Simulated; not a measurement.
Geometry optimisation, DFT PBE, scalar-relativistic, plane waves, PAW.

input.yaml

```yaml
accuracy: low
crystal:
  lattice:
    - [-4.978, -4.978, 0.0]
    - [4.978, -4.978, 0.0]
    - [0.0, 0.0, 6.948]
  atoms:
    - { symbol: Si, position: [0.19996, 0.5, 0.0] }
    - { symbol: Si, position: [0.0, 0.19996, 0.25] }
    - { symbol: Si, position: [0.80004, 0.5, 0.5] }
    - { symbol: Si, position: [0.0, 0.80004, 0.75] }
    - { symbol: O, position: [0.3285, 0.56826, 0.17844] }
    - { symbol: O, position: [0.93174, 0.3285, 0.42844] }
    - { symbol: O, position: [0.6715, 0.43174, 0.67844] }
    - { symbol: O, position: [0.06826, 0.6715, 0.92844] }
    - { symbol: O, position: [0.93174, 0.6715, 0.57156] }
    - { symbol: O, position: [0.6715, 0.56826, 0.32156] }
    - { symbol: O, position: [0.06826, 0.3285, 0.07156] }
    - { symbol: O, position: [0.3285, 0.43174, 0.82156] }
    - { symbol: Si, position: [0.69996, 0.0, 0.0] }
    - { symbol: Si, position: [0.5, 0.69996, 0.25] }
    - { symbol: Si, position: [0.30004, 0.0, 0.5] }
    - { symbol: Si, position: [0.5, 0.30004, 0.75] }
    - { symbol: O, position: [0.8285, 0.06826, 0.17844] }
    - { symbol: O, position: [0.43174, 0.8285, 0.42844] }
    - { symbol: O, position: [0.1715, 0.93174, 0.67844] }
    - { symbol: O, position: [0.56826, 0.1715, 0.92844] }
    - { symbol: O, position: [0.43174, 0.1715, 0.57156] }
    - { symbol: O, position: [0.1715, 0.06826, 0.32156] }
    - { symbol: O, position: [0.56826, 0.8285, 0.07156] }
    - { symbol: O, position: [0.8285, 0.93174, 0.82156] }
    - { symbol: B, position: [0.0547947, 0.251327, 0.7304192], spin: 1.0 }
magnetization:
  spin_polarized: true
basis:
  ecutwfc: 420.0
kpoints:
  mp_grid: { grid: [1, 1, 1] }
hamiltonian:
  xc: pbe
  pseudopotentials: { kind: paw, paw: { folder: soft_1 } }
scf:
  occupations: { method: fermi_dirac, width: 0.05 }
  lower_state_search: "off"
relax:
  f_tol: 0.08
  max_steps: 25
  adjacent_minimum: "off"
```

Run as:

```bash
$ dft run input.yaml --threads 1 --pin off --max-ram 3072MiB --backend cpu --events-out ev --progress --plain --runs-dir out
```

Task: Where does it end, and by what steps?

Result: It did not converge within its limit. Limits of this set-up: coarse k mesh, low accuracy level. After 24 steps the energy has fallen by 3.188 eV; B25 moved furthest, 1.36 Å. Parted: Si3–O6. Joined: Si3–B25, O6–B25.

```csv
step,energy less start (eV),largest force component (eV/Å),accepted
0,0.0000,1.107,yes
1,-0.3181,0.921,yes
2,-0.5931,0.537,yes
3,-0.7035,0.709,yes
4,-0.8398,0.683,yes
5,-1.0467,0.721,yes
6,-1.0323,2.668,no
7,-1.1761,0.381,yes
8,-1.2416,0.399,yes
9,-1.2759,0.622,yes
10,-1.3189,0.865,yes
11,-1.6720,0.964,yes
12,-1.9642,0.714,yes
13,-1.7399,4.232,no
14,-2.0821,0.779,yes
15,-2.2004,0.684,yes
16,-2.3569,0.987,yes
17,-2.5890,0.998,yes
18,-2.7353,0.873,yes
19,-2.8502,1.199,yes
20,-2.9827,0.929,yes
21,-3.1125,0.357,yes
22,-3.1637,0.930,yes
23,-3.1879,0.368,yes
24,-3.1696,0.599,no
```

```xyz
25
Lattice="-4.9780 -4.9780 0.0000 4.9780 -4.9780 0.0000 0.0000 0.0000 6.9480" Properties=species:S:1:pos:R:3
Si 1.419 -3.386 0.116
Si 0.843 -0.958 1.978
Si -0.978 -6.420 3.805
Si 3.966 -4.074 5.316
O 0.953 -4.760 0.820
O -3.915 -6.000 3.627
O -0.298 -5.141 4.599
O 2.882 -3.533 6.397
O -0.438 -7.858 4.365
O -0.701 -6.331 2.180
O 1.490 -2.256 1.281
O 0.308 -2.958 5.960
Si -3.545 -3.851 -0.011
Si 0.760 -6.222 1.462
Si -1.702 -1.369 3.252
Si -0.870 -3.710 5.135
O -3.403 -4.598 1.439
O 1.778 -6.498 2.688
O 3.268 -5.234 4.429
O -2.154 -3.897 6.115
O -1.261 -2.818 3.837
O -0.786 -0.958 1.943
O 0.976 -7.293 0.257
O 0.265 -9.633 6.138
B 2.122 -1.285 4.373
```

The run took 110 s on 1 thread of Arm Neoverse V2, on a shared host, peak memory 0.47 GiB.
